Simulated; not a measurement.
# C7H7F: one molecule under many settings

How do the results and run time of C7H7F respond when the settings are drawn wide?

Method: the settings change from run to run; program: unnamed code, Gaussian basis.

### Step 1. The relaxed structure

The geometry comes from an earlier relaxation with PBE0-D4 in a triple-zeta def2 set; it is a stationary point, not always the lowest conformer.

SMILES `Cc1ccccc1F`, 15 atoms, charge 0, spin multiplicity 1.

Atoms are counted from 1 here; the program's logs count them from 0.

Bond lengths: C1–C2 1.495 Å, C1–H9 1.093 Å, C1–H10 1.090 Å, C1–H11 1.093 Å, C2–C3 1.390 Å, C2–C7 1.388 Å, C3–C4 1.387 Å, C3–H12 1.085 Å, C4–C5 1.386 Å, C4–H13 1.083 Å, C5–C6 1.387 Å, C5–H14 1.084 Å, C6–C7 1.379 Å, C6–H15 1.083 Å, C7–F8 1.343 Å. Angles: C2–C1–H9 111.2°, C2–C1–H10 110.7°, C2–C1–H11 111.2°, H9–C1–H10 108.4°, H9–C1–H11 106.8°, H10–C1–H11 108.4°, C1–C2–C3 122.8°, C1–C2–C7 120.7°, C3–C2–C7 116.5°, C2–C3–C4 121.6°, C2–C3–H12 118.6°, C4–C3–H12 119.8°, C3–C4–C5 119.9°, C3–C4–H13 119.9°, C5–C4–H13 120.2°, C4–C5–C6 119.9°, C4–C5–H14 120.4°, C6–C5–H14 119.7° and more.

### Step 2. CCSD(T)/def2-mTZVP

This run has atoms shaken by 0.15 Å.

Input file in.yaml:

```yaml
crystal:
  periodic: [false, false, false]
  atoms:
    - {symbol: C, position_ang: [0.769115, -1.957846, 0.744441]}
    - {symbol: C, position_ang: [0.252232, -0.306073, 0.300494]}
    - {symbol: C, position_ang: [1.095495, 0.491131, -0.249535]}
    - {symbol: C, position_ang: [0.822442, 1.907955, -0.501932]}
    - {symbol: C, position_ang: [-0.623706, 1.822032, -0.914596]}
    - {symbol: C, position_ang: [-1.524279, 0.997116, -0.246889]}
    - {symbol: C, position_ang: [-1.126309, -0.176731, 0.481844]}
    - {symbol: F, position_ang: [-1.712617, -1.401525, 0.420663]}
    - {symbol: H, position_ang: [0.465355, -2.018486, 1.825674]}
    - {symbol: H, position_ang: [1.777523, -2.361397, 0.844313]}
    - {symbol: H, position_ang: [0.294537, -2.887465, 0.222845]}
    - {symbol: H, position_ang: [2.387069, -0.199450, -0.252392]}
    - {symbol: H, position_ang: [1.272050, 2.246934, -0.906014]}
    - {symbol: H, position_ang: [-0.965089, 2.740395, -1.050771]}
    - {symbol: H, position_ang: [-2.566979, 1.047654, -0.362031]}
basis:
  gaussian: {orbitals: def2-mTZVP}
hamiltonian: {xc: {name: HF}}
correlation: {method: ccsd_t}
```

Run with:

```sh
> dft run in.yaml --threads 4 --pin off --events-out ev --progress --plain --max-ram 11315MiB
```

Log (excerpt; [...] marks lines left out):

```text
Functional definition: HF
  name "HF"
  cite "Fock, Z. Phys. 61, 126 (1930) doi:10.1007/BF01340294"
  parent pbe
[...]
1625 factors; integrals over basis functions are off by at most 1.2e-3 eV
[...]
mean field -10019.08246547 eV, -368.1944894279 hartree, gradient 7.0e-6 eV, S^2 0.000000; 0 other end points of the search recorded, 0 dependent functions left out; unrestricted orbitals would lower it
[...]
8 core orbitals not correlated: weight in the atoms' cores, before any rotation towards them, 1.000 or more for the frozen orbitals, at most 0.000 for the correlated occupied ones
reference -10019.08246547 eV, -368.1944894279 hartree; 21, 21 occupied and 144, 144 virtual orbitals, 1625 factors
second order -31.30084797 eV of doubles, -0.00000000 eV of singles
cycle   1  -30.95067230 eV  change    3.5e-1 eV  update   1.6e-1
[...]
cycle  10  -32.28364026 eV  change   -4.7e-5 eV  update   4.7e-5
perturbative correction -1.63199405 eV, -0.0599746753 hartree
Total energy: -10052.99809978 eV, -369.4408660001 hartree
```

Wall time 77 s (4 threads of Arm Neoverse V2, shared host); peak memory 2.2 GiB.

T1 0.013.

### Step 3. B97M-V/STO-3G

Options: atoms shaken by 0.08 Å.

Input file in.yaml:

```yaml
crystal:
  periodic: [false, false, false]
  atoms:
    - {symbol: C, position_ang: [0.659522, -1.823359, 0.811725]}
    - {symbol: C, position_ang: [0.182108, -0.615681, 0.215288]}
    - {symbol: C, position_ang: [1.022857, 0.263863, -0.157700]}
    - {symbol: C, position_ang: [0.774652, 1.600339, -0.625518]}
    - {symbol: C, position_ang: [-0.470061, 1.689590, -0.782331]}
    - {symbol: C, position_ang: [-1.694688, 0.941737, -0.314515]}
    - {symbol: C, position_ang: [-1.000817, -0.234428, 0.202236]}
    - {symbol: F, position_ang: [-2.077577, -1.070704, 0.722469]}
    - {symbol: H, position_ang: [0.308843, -2.113139, 1.818745]}
    - {symbol: H, position_ang: [1.803590, -1.987201, 0.737623]}
    - {symbol: H, position_ang: [0.204084, -2.738078, 0.178096]}
    - {symbol: H, position_ang: [2.105916, 0.122384, -0.212237]}
    - {symbol: H, position_ang: [1.428951, 2.250159, -1.083478]}
    - {symbol: H, position_ang: [-1.058507, 2.954388, -1.031874]}
    - {symbol: H, position_ang: [-2.613189, 1.268111, -0.251367]}
basis:
  gaussian: {orbitals: STO-3G}
hamiltonian: {xc: {name: B97M-V}}
output: {forces: true}
```

The command is unchanged.

Log (excerpt; [...] marks lines left out):

```text
Functional definition: B97M-V
  name "B97M-V"
  cite "Mardirossian & Head-Gordon, J. Chem. Phys. 142, 074111 (2015) doi:10.1063/1.4907719"
  cite "Becke, J. Chem. Phys. 107, 8554 (1997) doi:10.1063/1.475007"
  cite "Vydrov & Van Voorhis, J. Chem. Phys. 133, 244103 (2010) doi:10.1063/1.3521275"
  # Of w^i u^j: cxij and so on, Table III.
[...]
  gx(w, u) = cx00 + cx01*u + cx02*u^2 + (cx10 + cx11*u)*w
  gss(w, u) = css00 + css02*u^2 + css10*w + (css32*w^3 + css42*w^4)*u^2
  gos(w, u) = cos00 + cos01*u + cos03*u^3 + cos10*w + cos32*w^3*u^2
[...]
      + integral(e_c_pw_mod_opposite_spin*gos(b97_w_opposite, b97_u_opposite)) + vv10(b, c)
670 factors; integrals over basis functions are off by at most 5.3e-5 eV
[...]
mean field -9955.52483147 eV, -365.8587894593 hartree, gradient 4.7e-5 eV, S^2 0.000000; 0 other end points of the search recorded, 0 dependent functions left out
[...]
Atom 5 at    -1.694688     0.941737    -0.314515 Å, force    15.610807    -3.337848    -0.809244 eV/Å
Atom 6 at    -1.000817    -0.234428     0.202236 Å, force   -21.617498     2.119502     0.994280 eV/Å
Atom 7 at    -2.077577    -1.070704     0.722469 Å, force     2.592831     0.278781    -0.295314 eV/Å
Atom 8 at     0.308843    -2.113139     1.818745 Å, force     0.137654     0.980336     0.007034 eV/Å
Atom 9 at     1.803590    -1.987201     0.737623 Å, force    -2.233494     0.797001     0.282567 eV/Å
Atom 10 at     0.204084    -2.738078     0.178096 Å, force     1.251446     2.142610     1.408452 eV/Å
Atom 11 at     2.105916     0.122384    -0.212237 Å, force     0.071091    -1.208487     0.665632 eV/Å
Atom 12 at     1.428951     2.250159    -1.083478 Å, force     2.491074     1.663963    -0.594530 eV/Å
Atom 13 at    -1.058507     2.954388    -1.031874 Å, force     3.002788    -4.504562     0.089280 eV/Å
Atom 14 at    -2.613189     1.268111    -0.251367 Å, force    -6.105375     1.830443     0.319297 eV/Å
Dipole moment:     0.186444    -0.069157     0.013529 e Å
```

It took 4.1 s on 4 threads of Arm Neoverse V2, shared host.

Largest force 21.744 eV/Å, dipole 0.96 D.

### Step 4. SPW92/cc-pVTZ

Set apart from the defaults: unrestricted orbitals, high accuracy.

Input file in.yaml:

```yaml
crystal:
  periodic: [false, false, false]
  atoms:
    - {symbol: C, position_ang: [0.643901, -1.972663, 0.774484]}
    - {symbol: C, position_ang: [0.237995, -0.634497, 0.246559]}
    - {symbol: C, position_ang: [1.155044, 0.297703, -0.226194]}
    - {symbol: C, position_ang: [0.752381, 1.533546, -0.711088]}
    - {symbol: C, position_ang: [-0.593414, 1.863219, -0.731954]}
    - {symbol: C, position_ang: [-1.533921, 0.955632, -0.267570]}
    - {symbol: C, position_ang: [-1.098996, -0.263598, 0.207552]}
    - {symbol: F, position_ang: [-2.012467, -1.140101, 0.656523]}
    - {symbol: H, position_ang: [0.328217, -2.101074, 1.812883]}
    - {symbol: H, position_ang: [1.726471, -2.092444, 0.727197]}
    - {symbol: H, position_ang: [0.182485, -2.780929, 0.201639]}
    - {symbol: H, position_ang: [2.209422, 0.041995, -0.210973]}
    - {symbol: H, position_ang: [1.491600, 2.238336, -1.072512]}
    - {symbol: H, position_ang: [-0.916934, 2.826163, -1.108905]}
    - {symbol: H, position_ang: [-2.593884, 1.178014, -0.268339]}
basis:
  gaussian: {orbitals: cc-pVTZ}
magnetization: {spin_polarized: true, initial_magnetization: 0}
hamiltonian: {xc: {name: SPW92}}
accuracy: high
output: {forces: true}
```

Same command.

Log (excerpt; [...] marks lines left out):

```text
Functional definition: SPW92
  name "SPW92"
  cite "Dirac, Proc. Camb. Phil. Soc. 26, 376 (1930) doi:10.1017/S0305004100016108"
  cite "Slater, Phys. Rev. 81, 385 (1951) doi:10.1103/PhysRev.81.385"
  cite "Perdew & Wang, Phys. Rev. B 45, 13244 (1992) doi:10.1103/PhysRevB.45.13244"
[...]
6143 factors; integrals over basis functions are off by at most 1.9e-8 eV
[...]
mean field -10008.35027303 eV, -367.8000886305 hartree, gradient 2.1e-8 eV, S^2 0.000000; 0 other end points of the search recorded, 0 dependent functions left out
[...]
reference -10008.35027703 eV, -367.8000887775 hartree; 29, 29 occupied and 309, 309 virtual orbitals, 6143 factors
Total energy: -10008.35027703 eV, -367.8000887775 hartree
Atom 0 at     0.643901    -1.972663     0.774484 Å, force    -0.187273     0.569076    -0.223337 eV/Å
[...]
Atom 5 at    -1.533921     0.955632    -0.267570 Å, force     0.414144    -0.057251    -0.012161 eV/Å
Atom 6 at    -1.098996    -0.263598     0.207552 Å, force    -0.078976    -0.051472     0.028641 eV/Å
Atom 7 at    -2.012467    -1.140101     0.656523 Å, force     0.136509     0.050284    -0.033107 eV/Å
Atom 8 at     0.328217    -2.101074     1.812883 Å, force    -0.109784    -0.043213     0.273669 eV/Å
Atom 9 at     1.726471    -2.092444     0.727197 Å, force     0.300034    -0.015442    -0.020448 eV/Å
Atom 10 at     0.182485    -2.780929     0.201639 Å, force    -0.147319    -0.218203    -0.140480 eV/Å
Atom 11 at     2.209422     0.041995    -0.210973 Å, force     0.332515    -0.105380     0.015194 eV/Å
Atom 12 at     1.491600     2.238336    -1.072512 Å, force     0.224457     0.214874    -0.110139 eV/Å
Atom 13 at    -0.916934     2.826163    -1.108905 Å, force    -0.098666     0.295525    -0.115811 eV/Å
Atom 14 at    -2.593884     1.178014    -0.268339 Å, force    -0.336949     0.052027     0.007601 eV/Å
Dipole moment:     0.194278     0.069988    -0.046383 e Å
```

It took 41 s on 4 threads of Arm Neoverse V2, shared host; peak memory 3.7 GiB.

Largest force 0.639 eV/Å, dipole 1.02 D, ⟨S²⟩ 0.000.

### Step 5. SVWN5/def2-TZVPP

Set apart from the defaults: charge +1, multiplicity 2, atoms shaken by 0.15 Å, finite nuclei.

Input file in.yaml:

```yaml
crystal:
  periodic: [false, false, false]
  atoms:
    - {symbol: C, position_ang: [0.586430, -2.026008, 0.653205]}
    - {symbol: C, position_ang: [0.102455, -0.653032, 0.475647]}
    - {symbol: C, position_ang: [1.157002, 0.201276, -0.072960]}
    - {symbol: C, position_ang: [0.652044, 1.570180, -0.654317]}
    - {symbol: C, position_ang: [-0.807863, 1.756815, -0.787432]}
    - {symbol: C, position_ang: [-1.402290, 1.035539, -0.276082]}
    - {symbol: C, position_ang: [-1.046016, -0.002334, 0.141963]}
    - {symbol: F, position_ang: [-2.101261, -1.176378, 0.563750]}
    - {symbol: H, position_ang: [0.327412, -1.956786, 1.743945]}
    - {symbol: H, position_ang: [1.716877, -1.861340, 0.498838]}
    - {symbol: H, position_ang: [0.066763, -2.836860, 0.467485]}
    - {symbol: H, position_ang: [2.212308, -0.036565, -0.037515]}
    - {symbol: H, position_ang: [1.546315, 2.531124, -0.922204]}
    - {symbol: H, position_ang: [-1.107130, 2.902125, -0.726415]}
    - {symbol: H, position_ang: [-2.582596, 1.146935, -0.090626]}
basis:
  gaussian: {orbitals: def2-TZVPP, nuclear_model: gaussian}
total_charge: 1
magnetization: {spin_polarized: true, initial_magnetization: 1}
hamiltonian: {xc: {name: SVWN5}}
```

Launched as before.

Log:

```text
Functional definition: SVWN5
  name "SVWN5"
  cite "Dirac, Proc. Camb. Phil. Soc. 26, 376 (1930) doi:10.1017/S0305004100016108"
  cite "Slater, Phys. Rev. 81, 385 (1951) doi:10.1103/PhysRev.81.385"
  cite "Vosko, Wilk & Nusair, Can. J. Phys. 58, 1200 (1980) doi:10.1139/p80-159"
  exchange = slater_x
  correlation = vwn5_c
1829 factors; their error is unknown
mean field evaluation 1: about -9954.5472 eV, gradient 8.7e1 eV
mean field evaluation 2: about -9817.4833 eV, gradient 1.8e2 eV
mean field evaluation 4: about -9978.0256 eV, gradient 4.6e1 eV
mean field evaluation 8: about -9989.3985 eV, gradient 1.7e0 eV
mean field evaluation 16: about -9989.3666 eV, gradient 5.1e-1 eV
mean field evaluation 32: about -9989.3673 eV, gradient 6.1e-4 eV
mean field -9989.36727948 eV, -367.1024764846 hartree, gradient 2.2e-5 eV, S^2 0.754663; 5 other end points of the search recorded, 0 dependent functions left out
reference -9989.36731926 eV, -367.1024779466 hartree; 29, 28 occupied and 317, 318 virtual orbitals, 1829 factors
Total energy: -9989.36731926 eV, -367.1024779466 hartree
```

Run time: 9 s. Hardware: 4 threads of Arm Neoverse V2, shared host; peak memory 0.8 GiB.

⟨S²⟩ 0.755.

### Step 6. B2GP-PLYP/aug-cc-pVTZ

Set apart from the defaults: atoms shaken by 0.03 Å, finite nuclei.

Input file in.yaml:

```yaml
crystal:
  periodic: [false, false, false]
  atoms:
    - {symbol: C, position_ang: [0.649896, -1.960942, 0.722756]}
    - {symbol: C, position_ang: [0.209368, -0.629460, 0.255065]}
    - {symbol: C, position_ang: [1.143533, 0.313589, -0.215189]}
    - {symbol: C, position_ang: [0.759780, 1.602139, -0.648258]}
    - {symbol: C, position_ang: [-0.610809, 1.874801, -0.738100]}
    - {symbol: C, position_ang: [-1.556102, 0.960197, -0.254087]}
    - {symbol: C, position_ang: [-1.074661, -0.283948, 0.222956]}
    - {symbol: F, position_ang: [-2.028082, -1.105674, 0.649864]}
    - {symbol: H, position_ang: [0.361373, -2.101656, 1.760328]}
    - {symbol: H, position_ang: [1.758126, -2.132702, 0.711772]}
    - {symbol: H, position_ang: [0.199952, -2.809761, 0.191262]}
    - {symbol: H, position_ang: [2.249386, 0.025745, -0.209927]}
    - {symbol: H, position_ang: [1.538745, 2.197231, -1.097463]}
    - {symbol: H, position_ang: [-0.971366, 2.800400, -1.154423]}
    - {symbol: H, position_ang: [-2.553931, 1.139121, -0.261910]}
basis:
  gaussian: {orbitals: aug-cc-pVTZ, nuclear_model: gaussian}
hamiltonian: {xc: {name: B2GP-PLYP}}
output: {forces: true}
```

The command is unchanged.

Log (excerpt; [...] marks lines left out):

```text
Functional definition: B2GP-PLYP
  name "B2GP-PLYP"
  cite "Karton, Tarnopolsky, Lamère, Schatz & Martin, J. Phys. Chem. A 112, 12868 (2008) doi:10.1021/jp801805p"
  cite "Becke, Phys. Rev. A 38, 3098 (1988) doi:10.1103/PhysRevA.38.3098"
  cite "Lee, Yang & Parr, Phys. Rev. B 37, 785 (1988) doi:10.1103/PhysRevB.37.785"
[...]
3069 factors; integrals over basis functions are off by at most 1.0e-3 eV
[...]
mean field -10067.92122594 eV, -369.9892807713 hartree, gradient 7.4e-6 eV, S^2 0.000000; 0 other end points of the search recorded, 0 dependent functions left out
8 core orbitals not correlated: weight in the atoms' cores, before any rotation towards them, 1.000 or more for the frozen orbitals, at most 0.000 for the correlated occupied ones
reference -10067.92139470 eV, -369.9892869731 hartree; 21, 21 occupied and 500, 500 virtual orbitals, 3069 factors
[...]
Atom 5 at    -1.556102     0.960197    -0.254087 Å, force     4.189602    -0.966697    -0.041064 eV/Å
Atom 6 at    -1.074661    -0.283948     0.222956 Å, force    -2.866883     2.643307    -0.691872 eV/Å
Atom 7 at    -2.028082    -1.105674     0.649864 Å, force    -0.378519    -1.014237     0.430225 eV/Å
Atom 8 at     0.361373    -2.101656     1.760328 Å, force    -0.104613    -0.029271     0.173120 eV/Å
Atom 9 at     1.758126    -2.132702     0.711772 Å, force    -1.014677     0.527504    -0.248364 eV/Å
Atom 10 at     0.199952    -2.809761     0.191262 Å, force     0.008142     0.418640    -0.066858 eV/Å
Atom 11 at     2.249386     0.025745    -0.209927 Å, force    -1.807135     0.475068    -0.016851 eV/Å
Atom 12 at     1.538745     2.197231    -1.097463 Å, force    -0.252929     0.456560     0.184227 eV/Å
Atom 13 at    -0.971366     2.800400    -1.154423 Å, force     0.090710     0.157786    -0.007117 eV/Å
Atom 14 at    -2.553931     1.139121    -0.261910 Å, force    -2.697717     0.516869    -0.066434 eV/Å
Dipole moment:     0.216430     0.067773    -0.082115 e Å
```

It took 2.5 min on 4 threads of Arm Neoverse V2, shared host; peak memory 4.7 GiB.

Largest force 4.300 eV/Å, dipole 1.16 D.

### Step 7. r2SCANh/6-31G*

This run has multiplicity 3, density fitting with def2-universal-jkfit, D3(BJ) with three-body dispersion, the search for lower states set to off.

Input file in.yaml:

```yaml
crystal:
  periodic: [false, false, false]
  atoms:
    - {symbol: C, position_ang: [0.643901, -1.972663, 0.774484]}
    - {symbol: C, position_ang: [0.237995, -0.634497, 0.246559]}
    - {symbol: C, position_ang: [1.155044, 0.297703, -0.226194]}
    - {symbol: C, position_ang: [0.752381, 1.533546, -0.711088]}
    - {symbol: C, position_ang: [-0.593414, 1.863219, -0.731954]}
    - {symbol: C, position_ang: [-1.533921, 0.955632, -0.267570]}
    - {symbol: C, position_ang: [-1.098996, -0.263598, 0.207552]}
    - {symbol: F, position_ang: [-2.012467, -1.140101, 0.656523]}
    - {symbol: H, position_ang: [0.328217, -2.101074, 1.812883]}
    - {symbol: H, position_ang: [1.726471, -2.092444, 0.727197]}
    - {symbol: H, position_ang: [0.182485, -2.780929, 0.201639]}
    - {symbol: H, position_ang: [2.209422, 0.041995, -0.210973]}
    - {symbol: H, position_ang: [1.491600, 2.238336, -1.072512]}
    - {symbol: H, position_ang: [-0.916934, 2.826163, -1.108905]}
    - {symbol: H, position_ang: [-2.593884, 1.178014, -0.268339]}
basis:
  gaussian: {orbitals: "6-31G*", fitting: {mean_field: def2-universal-jkfit}}
magnetization: {spin_polarized: true, initial_magnetization: 2}
hamiltonian: {xc: {name: r2SCANh}, dispersion: d3bjatm}
scf: {lower_state_search: off}
output: {forces: true}
```

The command is unchanged.

Log (excerpt; [...] marks lines left out):

```text
Functional definition: r2SCANh
  name "r2SCANh"
  cite "Bursch, Neugebauer, Ehlert & Grimme, J. Chem. Phys. 156, 134105 (2022) doi:10.1063/5.0086040"
  cite "Furness, Kaplan, Ning, Perdew & Sun, J. Phys. Chem. Lett. 11, 8208 (2020) doi:10.1021/acs.jpclett.0c02405"
  cite "Furness, Kaplan, Ning, Perdew & Sun, J. Phys. Chem. Lett. 11, 9248 (2020) doi:10.1021/acs.jpclett.0c03077"
  parent r2scan
[...]
728 factors; integrals over basis functions are off by at most 5.5e-2 eV
[...]
mean field -10079.72723133 eV, -370.4231434669 hartree, gradient 1.5e-6 eV, S^2 2.081262; 0 other end points of the search recorded, 0 dependent functions left out
[...]
reference -10079.72723879 eV, -370.4231437411 hartree; 30, 28 occupied and 104, 106 virtual orbitals, 728 factors
Total energy: -10079.84389822 eV, -370.4274308961 hartree
[...]
Atom 7 at    -2.012467    -1.140101     0.656523 Å, force     0.070107    -0.301916     0.120859 eV/Å
Atom 8 at     0.328217    -2.101074     1.812883 Å, force    -0.097296    -0.115277     0.210771 eV/Å
Atom 9 at     1.726471    -2.092444     0.727197 Å, force     0.060175    -0.004209    -0.003169 eV/Å
Atom 10 at     0.182485    -2.780929     0.201639 Å, force    -0.120070    -0.223491    -0.047720 eV/Å
Atom 11 at     2.209422     0.041995    -0.210973 Å, force     0.053822    -0.013932     0.001173 eV/Å
Atom 12 at     1.491600     2.238336    -1.072512 Å, force     0.082211    -0.022157     0.002026 eV/Å
Atom 13 at    -0.916934     2.826163    -1.108905 Å, force    -0.052659     0.000513     0.004406 eV/Å
Atom 14 at    -2.593884     1.178014    -0.268339 Å, force    -0.052341    -0.010904     0.009159 eV/Å
Dipole moment:     0.197338     0.048829    -0.037788 e Å
Checks for a lower state left out: stability, starts, cluster_reference, orbital_swaps, neighbouring_geometries, increment
```

Wall time 6.5 s (4 threads of Arm Neoverse V2, shared host); peak memory 0.32 GiB.

Largest force 5.194 eV/Å, dipole 0.99 D, ⟨S²⟩ 2.081.

### Step 8. PBE/x2c-TZVPPall

in.yaml: that of step 7 with these lines changed.

```diff
@@ -19,6 +19,3 @@
 basis:
-  gaussian: {orbitals: "6-31G*", fitting: {mean_field: def2-universal-jkfit}}
-magnetization: {spin_polarized: true, initial_magnetization: 2}
-hamiltonian: {xc: {name: r2SCANh}, dispersion: d3bjatm}
-scf: {lower_state_search: off}
-output: {forces: true}
+  gaussian: {orbitals: x2c-TZVPPall}
+hamiltonian: {xc: {name: PBE}}
```

Launched as before.

Log:

```text
Functional definition: PBE
  name "PBE"
  cite "Perdew, Burke & Ernzerhof, Phys. Rev. Lett. 77, 3865 (1996) doi:10.1103/PhysRevLett.77.3865"
  parent pbe
  parameter kappa = 0.804
  parameter beta = 0.06672455060314922
  exchange = pbe_x(kappa = kappa, mu = beta*pi^2/3)
  correlation = pbe_c(beta = beta)
1829 factors; their error is unknown
mean field evaluation 1: about -10068.6180 eV, gradient 8.7e1 eV
mean field evaluation 2: about -10040.3787 eV, gradient 1.3e2 eV
mean field evaluation 4: about -10086.4335 eV, gradient 1.6e1 eV
mean field evaluation 8: about -10087.0390 eV, gradient 1.7e-1 eV
mean field evaluation 16: about -10086.9836 eV, gradient 1.7e-3 eV
mean field -10086.98359373 eV, -370.6898098664 hartree, gradient 1.2e-5 eV, S^2 0.000000; 0 other end points of the search recorded, 0 dependent functions left out
reference -10086.98363972 eV, -370.6898115568 hartree; 29, 29 occupied and 317, 317 virtual orbitals, 1829 factors
Total energy: -10086.98363972 eV, -370.6898115568 hartree
Relativity: scalar
```

It took 4.5 s on 4 threads of Arm Neoverse V2, shared host; peak memory 0.56 GiB.

### Step 9. The runs in one table

```csv
level,charge,multiplicity,geometry,functions,energy (eV),time
CCSD(T)/def2-mTZVP,0,1,shaken,173,-10052.998,77 s
B97M-V/STO-3G,0,1,shaken,47,-9955.525,4.1 s
SPW92/cc-pVTZ,0,1,relaxed,338,-10008.350,41 s
SVWN5/def2-TZVPP,1,2,shaken,346,-9989.367,9 s
B2GP-PLYP/aug-cc-pVTZ,0,1,shaken,529,-10083.553,2.5 min
r2SCANh/6-31G*,0,3,relaxed,134,-10079.844,6.5 s
PBE/x2c-TZVPPall,0,1,relaxed,346,-10086.984,4.5 s
```

### Step 10. Results

```
                                         quantity                           value
                                             runs                               7
                                         quickest            B97M-V/STO-3G, 4.1 s
                                          slowest  B2GP-PLYP/aug-cc-pVTZ, 2.5 min
spread of total energies, same state and geometry                         78.6 eV
```

**Reading.** Run time spans a factor of 37, from B97M-V/STO-3G to B2GP-PLYP/aug-cc-pVTZ. The jobs differ in tasks and options as well as level. The totals spread over 79 eV; they can't be compared across methods or bases. At the PBE0-D4/def2-TZVP geometry and in the same state, the sound runs without point charges leave forces up to 0.64 eV/Å (SPW92/cc-pVTZ), against 21.7 eV/Å where the atoms were moved.
